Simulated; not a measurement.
**Hf: single points about a listed cell**

How do energy, forces, pressure and gap of Hf change under moves of single atoms, distortions along a subgroup's directions, swapped elements, distortions that keep the symmetry? Each case is one self-consistent run.

Program: an electronic-structure code. Level of theory: DFT PBEsol, scalar-relativistic, plane waves, PAW. These are calculated values, not measurements.

### 1 The structure to begin with

Symmetry: P6_3/mmc, No. 194, hexagonal system. Conventional cell: a = 3.197 Å, b = 3.197 Å, c = 5.058 Å, α = 90.00°, β = 90.00°, γ = 120.00°. Around Hf (site symmetry -6m2) lie 12 Hf at 3.13 to 3.20 Å.

Coordinates:

```
CELL_PARAMETERS angstrom
3.19670 0.00000 0.00000
-1.59835 2.76842 0.00000
0.00000 0.00000 5.05780
ATOMIC_POSITIONS crystal
Hf 0.33333 0.66667 0.25000
Hf 0.66667 0.33333 0.75000
```

The structure comes from the Crystallography Open Database.

### 2 A distortion of lower symmetry

Against the listed cell: strain xx, yy, zz, yz, xz, xy = -1.4, +1.6, -0.3, +4.0, -0.5, +2.1 %; atoms moved by 0.15 Å root mean square, at most 0.15 Å.

input.yaml reads:

```yaml
crystal:
  lattice:
    - [3.1527758865, 0.0678659097, -0.0167187333]
    - [-1.5176143414, 2.7778980344, 0.1190962518]
    - [-0.026452294, 0.202312, 5.043334692]
  atoms:
    - { symbol: Hf, position: [0.2973610605, 0.6318266234, 0.2305476481] }
    - { symbol: Hf, position: [0.7026389395, 0.3681733766, 0.7694523519] }
basis:
  ecutwfc: 420
kpoints:
  mp_grid: { grid: [14, 14, 8] }
hamiltonian:
  xc: pbesol
scf:
  occupations: { method: gaussian, width: 0.1 }
output:
  forces: true
  stress: true
  eigenvalues: true
```

Command:

```console
$ dft run input.yaml --threads 1 --pin off --max-ram 1331MiB --backend cpu --events-out ev --progress --plain --runs-dir out
```

The program printed (excerpt; [...] marks lines left out):

```text
Warning: RAYON_NUM_THREADS=1 ignored (pool sized by the plan → 1); use --threads N
[...]
Pseudopotentials: kind: paw
Pseudopotential: Hf, paw, valence charge 26, recommended cutoff 420 eV (normal), Hf.paw
Functional definition: PBEsol
[...]
Crystal: 2 atoms, lattice volume = 44.617 Å³
Basis set: ecut = 420 eV, 881 PW (Γ), exchange–correlation on 48×48×72 points (8 copies of the dense FFT grid, shifted against one another)
Bands: 32, of which v1, the nominal top of the filled ones, is band 26 counted from 1 (25 counted from 0)
Symmetry: 2 space group operations
Space group: P-1 (ITA 2), of the structure as read, at distance tolerance 3.5e-5 Å
k-points: 788 of 1568
[...]
SCF iter   1: F=—  HF=-31195.884643 eV  |F-HF|=—  |Δ(HF+E_count)|=         —  Δρ=3.92e-3  dr2=7.78e-3  ethr=1.77e-3  ⟨swp⟩=5.0  Hψ=84431  notcnv=0
[...]
SCF iter   7: F=-31195.883895 eV  HF=-31195.883895 eV  |F-HF|=1.64e-8  |Δ(HF+E_count)|=   1.59e-8  Δρ=5.62e-6  dr2=1.18e-8  ethr=1.92e-10  ⟨swp⟩=8.9  Hψ=125471  notcnv=0
[...]
SCF converged after 7 iterations
Free energy (F): -31195.883895 eV
[...]
E sigma→0 (E₀):  -31195.878983 eV
Entropy (-TS):   -0.009823 eV (-4.912 meV/atom)
Fermi energy:    19.742844 eV
[...]
--- Forces (eV/Å), atoms counted from 1 ---
  atom   1  Hf     0.10844131     0.22034038     0.82149835
  atom   2  Hf    -0.10844131    -0.22034038    -0.82149835
[...]
--- Stress (GPa, compression-positive) ---
       -0.678271      -0.586949       0.984079
       -0.586949      -5.440952      -1.650626
        0.984078      -1.650626       0.534077
  P = ⅓ Tr σ = -1.8617 GPa (-18.617 kbar)
--- Band table (eV; the first three rows and the last of 788) ---
[...]
```

Run time: 95 s. Hardware: 1 thread of an x86-64 CPU, shared host; peak memory 0.97 GiB.

### 3 Strain and moves within a subgroup

Against the listed cell: strain xx, yy, zz, yz, xz, xy = +0.3, +3.9, -3.9, +0.0, +1.4, +0.0 %; atoms moved by 0.03 Å root mean square, at most 0.03 Å.

input.yaml reads:

```yaml
crystal:
  lattice:
    - [3.2061607518, 0.0, 0.0456168879]
    - [-1.6030803759, 2.8773041726, -0.022808444]
    - [0.072174806, 0.0, 4.861253892]
  atoms:
    - { symbol: Hf, position: [0.3279150845, 0.655830169, 0.25] }
    - { symbol: Hf, position: [0.6720849155, 0.344169831, 0.75] }
basis:
  ecutwfc: 420
kpoints:
  mp_grid: { grid: [14, 14, 8] }
hamiltonian:
  xc: pbesol
scf:
  occupations: { method: gaussian, width: 0.1 }
output:
  forces: true
  stress: true
  eigenvalues: true
```

Command:

```console
$ dft run input.yaml --threads 1 --pin off --max-ram 1331MiB --backend cpu --events-out ev --progress --plain --runs-dir out
```

The program printed (excerpt; [...] marks lines left out):

```text
Warning: RAYON_NUM_THREADS=1 ignored (pool sized by the plan → 1); use --threads N
[...]
[... 3 set-up lines as earlier in the session ...]
[...]
Crystal: 2 atoms, lattice volume = 44.836 Å³
Basis set: ecut = 420 eV, 897 PW (Γ), exchange–correlation on 48×48×72 points (8 copies of the dense FFT grid, shifted against one another)
Bands: 32, of which v1, the nominal top of the filled ones, is band 26 counted from 1 (25 counted from 0)
Symmetry: 4 space group operations
Space group: C2/c (ITA 15), of the structure as read, at distance tolerance 3.6e-5 Å
k-points: 429 of 1568
[...]
SCF iter   1: F=—  HF=-31195.968034 eV  |F-HF|=—  |Δ(HF+E_count)|=         —  Δρ=3.29e-3  dr2=2.65e-3  ethr=1.77e-3  ⟨swp⟩=4.8  Hψ=45347  notcnv=0
[...]
SCF iter   6: F=-31195.968215 eV  HF=-31195.968215 eV  |F-HF|=4.35e-8  |Δ(HF+E_count)|=   1.85e-7  Δρ=1.37e-5  dr2=5.07e-8  ethr=1.92e-10  ⟨swp⟩=8.4  Hψ=72357  notcnv=0
[...]
SCF converged after 6 iterations
Free energy (F): -31195.968215 eV
[...]
E sigma→0 (E₀):  -31195.964679 eV
Entropy (-TS):   -0.007070 eV (-3.535 meV/atom)
Fermi energy:    19.726322 eV
[...]
--- Forces (eV/Å), atoms counted from 1 ---
  atom   1  Hf    -0.00000000     0.24332198    -0.00000000
  atom   2  Hf     0.00000000    -0.24332198     0.00000000
[...]
--- Stress (GPa, compression-positive) ---
       -3.323639      -0.000000      -1.745777
       -0.000000      -8.495940       0.000000
       -1.745776       0.000000       1.182016
  P = ⅓ Tr σ = -3.5459 GPa (-35.459 kbar)
--- Band table (eV; the first three rows and the last of 429) ---
[...]
```

Wall time 48 s (1 thread of an x86-64 CPU, shared host); peak memory 0.69 GiB.

### 4 Substitution of an element: Hf → Ir, probe on a coarse mesh

Against the listed cell: Ir takes all sites of Hf, and lengths are scaled by 0.883 as a first guess of the size; strain xx, yy, zz, yz, xz, xy = -5.1, -5.1, +3.9, +0.0, +0.0, +0.0 %.

input.yaml reads:

```yaml
crystal:
  lattice:
    - [2.6793220015, 0.0, 0.0]
    - [-1.3396610007, 2.3203609182, 0.0]
    - [0.0, 0.0, 4.6413479734]
  atoms:
    - { symbol: Ir, position: [0.3333333333, 0.6666666667, 0.25] }
    - { symbol: Ir, position: [0.6666666667, 0.3333333333, 0.75] }
basis:
  ecutwfc: 420
kpoints:
  mp_grid: { grid: [9, 9, 4] }
hamiltonian:
  xc: pbesol
scf:
  occupations: { method: gaussian, width: 0.1 }
output:
  forces: true
  stress: true
  eigenvalues: true
```

Command:

```console
$ dft run input.yaml --threads 1 --pin off --max-ram 1331MiB --backend cpu --events-out ev --progress --plain --runs-dir out
```

The program printed (excerpt; [...] marks lines left out):

```text
Warning: RAYON_NUM_THREADS=1 ignored (pool sized by the plan → 1); use --threads N
[...]
[... 1 set-up line as earlier in the session ...]
Pseudopotential: Ir, paw, valence charge 17, recommended cutoff 420 eV (normal), Ir.paw
[... 1 set-up line as earlier in the session ...]
[...]
Crystal: 2 atoms, lattice volume = 28.855 Å³
Basis set: ecut = 420 eV, 549 PW (Γ), exchange–correlation on 36×36×64 points (8 copies of the dense FFT grid, shifted against one another)
Bands: 21, of which v1, the nominal top of the filled ones, is band 17 counted from 1 (16 counted from 0)
Symmetry: 24 space group operations
Space group: P63/mmc (ITA 194), of the structure as read, at distance tolerance 3.1e-5 Å
k-points: 36 of 324
[...]
SCF iter   1: F=—  HF=-23597.828133 eV  |F-HF|=—  |Δ(HF+E_count)|=         —  Δρ=1.07e-2  dr2=1.57e-2  ethr=1.77e-3  ⟨swp⟩=4.5  Hψ=2883  notcnv=0
[...]
SCF iter   6: F=-23597.826996 eV  HF=-23597.826996 eV  |F-HF|=8.15e-10  |Δ(HF+E_count)|=   2.16e-8  Δρ=3.79e-6  dr2=2.87e-9  ethr=2.56e-10  ⟨swp⟩=3.6  Hψ=2688  notcnv=0
[...]
SCF converged after 6 iterations
Free energy (F): -23597.826996 eV
[...]
E sigma→0 (E₀):  -23597.823166 eV
Entropy (-TS):   -0.007660 eV (-3.830 meV/atom)
Fermi energy:    25.000400 eV
[...]
--- Forces (eV/Å), atoms counted from 1 ---
  atom   1  Ir    -0.00000000     0.00000000     0.00000000
  atom   2  Ir     0.00000000    -0.00000000     0.00000000
[...]
--- Stress (GPa, compression-positive) ---
        3.346387       0.000000       0.000000
        0.000000       3.346387       0.000000
        0.000000       0.000000     -26.493182
  P = ⅓ Tr σ = -6.6001 GPa (-66.001 kbar)
--- Band table (eV; the first three rows and the last of 36) ---
  k-point 0: bands = ["-67.7930", "-67.7479", "-24.9368", "-24.3120", "-24.3054", "-24.3054", "-24.2319", "-24.2319", "14.0510", "16.9281", "20.6487", "21.4144", "21.4144", "21.9131", "21.9131", "23.3610", "23.3610", "23.6881", "25.4551", "25.4551", "31.1090"]
[...]
```

Run time: 2.4 s. Hardware: 1 thread of an x86-64 CPU, shared host; peak memory 0.31 GiB.

### 5 One element swapped: Hf → Ir

Changes to input.yaml since step 4:

```diff
@@ -11,3 +11,3 @@
 kpoints:
-  mp_grid: { grid: [9, 9, 4] }
+  mp_grid: { grid: [18, 18, 10] }
 hamiltonian:
@@ -20 +20,2 @@
   eigenvalues: true
+  populations: true
```

Command:

```console
$ dft run input.yaml --threads 1 --pin off --max-ram 1331MiB --backend cpu --events-out ev --progress --plain --runs-dir out
```

The program printed (excerpt; [...] marks lines left out):

```text
Warning: RAYON_NUM_THREADS=1 ignored (pool sized by the plan → 1); use --threads N
[...]
[... 3 set-up lines as earlier in the session ...]
[...]
Crystal: 2 atoms, lattice volume = 28.855 Å³
Basis set: ecut = 420 eV, 549 PW (Γ), exchange–correlation on 36×36×64 points (8 copies of the dense FFT grid, shifted against one another)
Bands: 21, of which v1, the nominal top of the filled ones, is band 17 counted from 1 (16 counted from 0)
[... 2 set-up lines as earlier in the session ...]
k-points: 222 of 3240
[...]
SCF iter   1: F=—  HF=-23597.810309 eV  |F-HF|=—  |Δ(HF+E_count)|=         —  Δρ=9.39e-3  dr2=1.48e-2  ethr=1.77e-3  ⟨swp⟩=4.6  Hψ=17919  notcnv=0
[...]
SCF converged after 6 iterations
Free energy (F): -23597.809275 eV
[...]
E sigma→0 (E₀):  -23597.803340 eV
Entropy (-TS):   -0.011871 eV (-5.935 meV/atom)
Fermi energy:    25.051226 eV
[...]
--- Forces (eV/Å), atoms counted from 1 ---
  atom   1  Ir    -0.00000000     0.00000000     0.00000000
  atom   2  Ir    -0.00000000    -0.00000000     0.00000000
[...]
--- Stress (GPa, compression-positive) ---
        1.476505       0.000000       0.000000
        0.000000       1.476505       0.000000
        0.000000       0.000000     -22.142148
  P = ⅓ Tr σ = -6.3964 GPa (-63.964 kbar)
--- Band table (eV; the first three rows and the last of 222) ---
  k-point 0: bands = ["-67.7994", "-67.7543", "-24.9250", "-24.3199", "-24.3199", "-24.3004", "-24.2465", "-24.2465", "14.0501", "16.9151", "20.6503", "21.3968", "21.3968", "21.8945", "21.8945", "23.3689", "23.3689", "23.7001", "25.4614", "25.4614", "31.1153"]
[...]
--- Löwdin populations: 2 sites ---
  site symbol       q [e]
     0     Ir     16.7951
     1     Ir     16.7951
  spilling = 0.012053 (of n_electrons = 34.000000)
```

It took 13 s on 1 thread of an x86-64 CPU, shared host; peak memory 0.39 GiB.

Per atom:

| atom | Löwdin electrons |
| --- | --- |
| Ir1 | 16.80 |
| Ir2 | 16.80 |

The Löwdin counts miss 0.41 of the 34 electrons, which the atomic orbitals do not span, so they are no charges.

### 6 A single atom displaced

Against the listed cell: atom 2 (Hf) moved by 0.38 Å.

input.yaml reads:

```yaml
crystal:
  lattice:
    - [3.1966985242, 0.0, 0.0]
    - [-1.5983492621, 2.7684221302, 0.0]
    - [0.0, 0.0, 5.0578]
  atoms:
    - { symbol: Hf, position: [0.3333333333, 0.6666666667, 0.25] }
    - { symbol: Hf, position: [0.6577320239, 0.3731610745, 0.818480367] }
basis:
  ecutwfc: 420
kpoints:
  mp_grid: { grid: [15, 15, 8] }
hamiltonian:
  xc: pbesol
scf:
  occupations: { method: gaussian, width: 0.1 }
output:
  forces: true
  stress: true
  eigenvalues: true
```

Command:

```console
$ dft run input.yaml --threads 1 --pin off --max-ram 1331MiB --backend cpu --events-out ev --progress --plain --runs-dir out
```

The program printed (excerpt; [...] marks lines left out):

```text
Warning: RAYON_NUM_THREADS=1 ignored (pool sized by the plan → 1); use --threads N
[...]
[... 3 set-up lines as earlier in the session ...]
[...]
Crystal: 2 atoms, lattice volume = 44.761 Å³
Basis set: ecut = 420 eV, 881 PW (Γ), exchange–correlation on 48×48×72 points (8 copies of the dense FFT grid, shifted against one another)
Bands: 32, of which v1, the nominal top of the filled ones, is band 26 counted from 1 (25 counted from 0)
[... 1 set-up line as earlier in the session ...]
Space group: P-1 (ITA 2), of the structure as read, at distance tolerance 3.6e-5 Å
k-points: 901 of 1800
[...]
SCF iter   1: F=—  HF=-31195.714772 eV  |F-HF|=—  |Δ(HF+E_count)|=         —  Δρ=5.01e-3  dr2=1.54e-2  ethr=1.77e-3  ⟨swp⟩=4.9  Hψ=95958  notcnv=0
[...]
SCF iter   7: F=-31195.711632 eV  HF=-31195.711632 eV  |F-HF|=7.32e-8  |Δ(HF+E_count)|=   1.98e-8  Δρ=9.19e-6  dr2=4.15e-8  ethr=1.92e-10  ⟨swp⟩=8.9  Hψ=142487  notcnv=0
[...]
SCF converged after 7 iterations
Free energy (F): -31195.711632 eV
[...]
E sigma→0 (E₀):  -31195.708112 eV
Entropy (-TS):   -0.007040 eV (-3.520 meV/atom)
Fermi energy:    19.701364 eV
[...]
--- Forces (eV/Å), atoms counted from 1 ---
  atom   1  Hf    -0.19944331     0.22723021     2.16372055
  atom   2  Hf     0.19944331    -0.22723021    -2.16372055
[...]
--- Stress (GPa, compression-positive) ---
        0.635493      -1.483130      -1.166761
       -1.483130      -2.552139       1.185074
       -1.166761       1.185074       5.532100
  P = ⅓ Tr σ = 1.2052 GPa (12.052 kbar)
--- Band table (eV; the first three rows and the last of 901) ---
[...]
```

It took 1.9 min on 1 thread of an x86-64 CPU, shared host; peak memory 1.1 GiB.

### 7 Strain and moves within the space group

The change: strain xx, yy, zz, yz, xz, xy = +1.3, +1.3, -0.2, +0.0, +0.0, +0.0 %.

input.yaml reads:

```yaml
crystal:
  lattice:
    - [3.238383473, 0.0, 0.0]
    - [-1.6191917365, 2.8045223548, 0.0]
    - [0.0, 0.0, 5.047886712]
  atoms:
    - { symbol: Hf, position: [0.3333333333, 0.6666666667, 0.25] }
    - { symbol: Hf, position: [0.6666666667, 0.3333333333, 0.75] }
basis:
  ecutwfc: 420
kpoints:
  mp_grid: { grid: [15, 15, 8] }
hamiltonian:
  xc: pbesol
scf:
  occupations: { method: gaussian, width: 0.1 }
output:
  forces: true
  stress: true
  eigenvalues: true
```

Command:

```console
$ dft run input.yaml --threads 1 --pin off --max-ram 1331MiB --backend cpu --events-out ev --progress --plain --runs-dir out
```

The program printed (excerpt; [...] marks lines left out):

```text
Warning: RAYON_NUM_THREADS=1 ignored (pool sized by the plan → 1); use --threads N
[...]
[... 3 set-up lines as earlier in the session ...]
[...]
Crystal: 2 atoms, lattice volume = 45.846 Å³
Basis set: ecut = 420 eV, 905 PW (Γ), exchange–correlation on 48×48×72 points (8 copies of the dense FFT grid, shifted against one another)
Bands: 32, of which v1, the nominal top of the filled ones, is band 26 counted from 1 (25 counted from 0)
[... 1 set-up line as earlier in the session ...]
Space group: P63/mmc (ITA 194), of the structure as read, at distance tolerance 3.6e-5 Å
k-points: 135 of 1800
[...]
SCF iter   1: F=—  HF=-31196.000657 eV  |F-HF|=—  |Δ(HF+E_count)|=         —  Δρ=3.05e-3  dr2=2.07e-3  ethr=1.77e-3  ⟨swp⟩=4.4  Hψ=14147  notcnv=0
[...]
SCF iter   7: F=-31196.001083 eV  HF=-31196.001083 eV  |F-HF|=1.31e-10  |Δ(HF+E_count)|=   4.93e-8  Δρ=2.99e-6  dr2=3.76e-9  ethr=1.92e-10  ⟨swp⟩=4.9  Hψ=16733  notcnv=0
[...]
SCF converged after 7 iterations
Free energy (F): -31196.001083 eV
[...]
E sigma→0 (E₀):  -31195.997440 eV
Entropy (-TS):   -0.007285 eV (-3.642 meV/atom)
Fermi energy:    19.231545 eV
[...]
--- Forces (eV/Å), atoms counted from 1 ---
  atom   1  Hf    -0.00000000    -0.00000000     0.00000000
  atom   2  Hf    -0.00000000     0.00000000     0.00000000
[...]
--- Stress (GPa, compression-positive) ---
       -6.509473      -0.000000       0.000000
       -0.000000      -6.509473       0.000000
        0.000000       0.000000      -5.114944
  P = ⅓ Tr σ = -6.0446 GPa (-60.446 kbar)
--- Band table (eV; the first three rows and the last of 135) ---
[...]
```

Run time: 18 s. Hardware: 1 thread of an x86-64 CPU, shared host; peak memory 0.45 GiB.

### 8 Results

| step | case | energy (meV/atom) | pressure (GPa) | largest force (eV/Å) | gap on the mesh (eV) |
| --- | --- | --- | --- | --- | --- |
| 2 | a distortion of lower symmetry | +0.0 | -1.9 | 0.86 | 0.00 |
| 3 | strain and moves within a subgroup | -42.8 | -3.5 | 0.24 | 0.00 |
| 5 | one element swapped: Hf → Ir | n/a | -6.4 | 0.00 | 0.00 |
| 6 | a single atom displaced | +85.4* | 1.2 | 2.18 | 0.00 |
| 7 | strain and moves within the space group | -59.2* | -6.0 | 0.00 | 0.00 |

Energies are counted from step 2, with the smearing taken to zero; a star marks another k mesh, which blurs the difference by a few meV. Other atoms or functionals have another zero of energy (n/a). A gap of 0.00 means a metal on the mesh.

What this shows: Among the distorted cells of the listed formula and level the largest force, 2.18 eV/Å, acts on Hf1 in step 6. The distorted cells of the listed formula and level are metallic on the mesh. Spin-orbit coupling is left out, which matters for the bands of Hf, Ir.
